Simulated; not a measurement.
# Th2N2O (P-3m1): a single-point run

Wanted: a converged single-point run for Th2N2O (P-3m1), and a check of what comes out. The structure is shown as the input types it.

Method: DFT PBE, scalar-relativistic, plane waves, PAW.

**1. Starting point**

Symmetry: P-3m1, No. 164, trigonal system. Conventional cell: a = 3.951 Å, b = 3.951 Å, c = 5.988 Å, α = 90.00°, β = 90.00°, γ = 120.00°. N (site symmetry 3m) is surrounded by 4 Th at 2.35 to 2.38 Å. O (site symmetry -3m) has 6 Th at 2.74 Å as nearest neighbours. Around Th (site symmetry 3m) lie 4 N at 2.35 to 2.38 Å and 3 O at 2.74 Å.

Structure file:

```xyz
5
Lattice="3.9514 0.0000 0.0000 -1.9757 3.4220 0.0000 0.0000 0.0000 5.9879" Properties=species:S:1:pos:R:3 pbc="T T T"
N     0.0000    2.2814    3.8995
N     1.9757    1.1407    2.0884
O     0.0000    0.0000    0.0000
Th    0.0000    2.2814    1.5163
Th    1.9757    1.1407    4.4716
```

**2. The run**

The input, input.yaml:

```yaml
crystal:
  lattice:
    - [3.951416514476, -1.077062394496e-10, -3.927874856373e-20]
    - [-1.975708257145, 3.422027082523, 1.963937428186e-20]
    - [-5.947471319077e-20, 1.621970079589e-30, 5.987938703138]
  atoms:
    - { symbol: "N", position: [0.3333333333333, 0.6666666666667, 0.6512244857228] }
    - { symbol: "N", position: [0.6666666666667, 0.3333333333333, 0.3487755142772] }
    - { symbol: O, position: [1.842368538039e-36, -2.250610949793e-35, -6.704325888964e-37] }
    - { symbol: Th, position: [0.3333333333333, 0.6666666666667, 0.2532242502734] }
    - { symbol: Th, position: [0.6666666666667, 0.3333333333333, 0.7467757497266] }
basis:
  ecutwfc: 420
  ecutrho_ratio: 4
kpoints:
  mp_grid: { grid: [6, 6, 4] }
hamiltonian:
  xc: pbe
scf:
  occupations: { method: gaussian, width: 0.05 }
  max_iter: 100
output:
  forces: true
  stress: true
magnetization:
  spin_polarized: 2.5
```

Launch:

```console
$ dft run input.yaml --threads 8 --pin off --max-ram 12288MiB --backend cpu --events-out ev --progress --plain --runs-dir out
```

The program printed:

```text
Error: YAML parse error: error: line 26 column 19: invalid boolean (strict mode expects true/false)
  --> <input>:26:19
   |
24 |   stress: true
25 | magnetization:
26 |   spin_polarized: 2.5
   |                   ^ invalid boolean (strict mode expects true/false)
```

Wall time 0.02 s (8 threads of Arm Neoverse V1, shared host); peak memory 0.022 GiB.

**3. What went wrong**

Nothing was computed: the input was turned down at the start. It says: «line 26 column 19: invalid boolean (strict mode expects true/false)»

The parser can't turn the typed value into what the key holds.

What to do: type the value in the form the key wants.

**4. Results**

| quantity | value |
| --- | --- |
| ending | refused |
| cause | value of the wrong kind |

What this shows: Nothing from this run should be quoted.
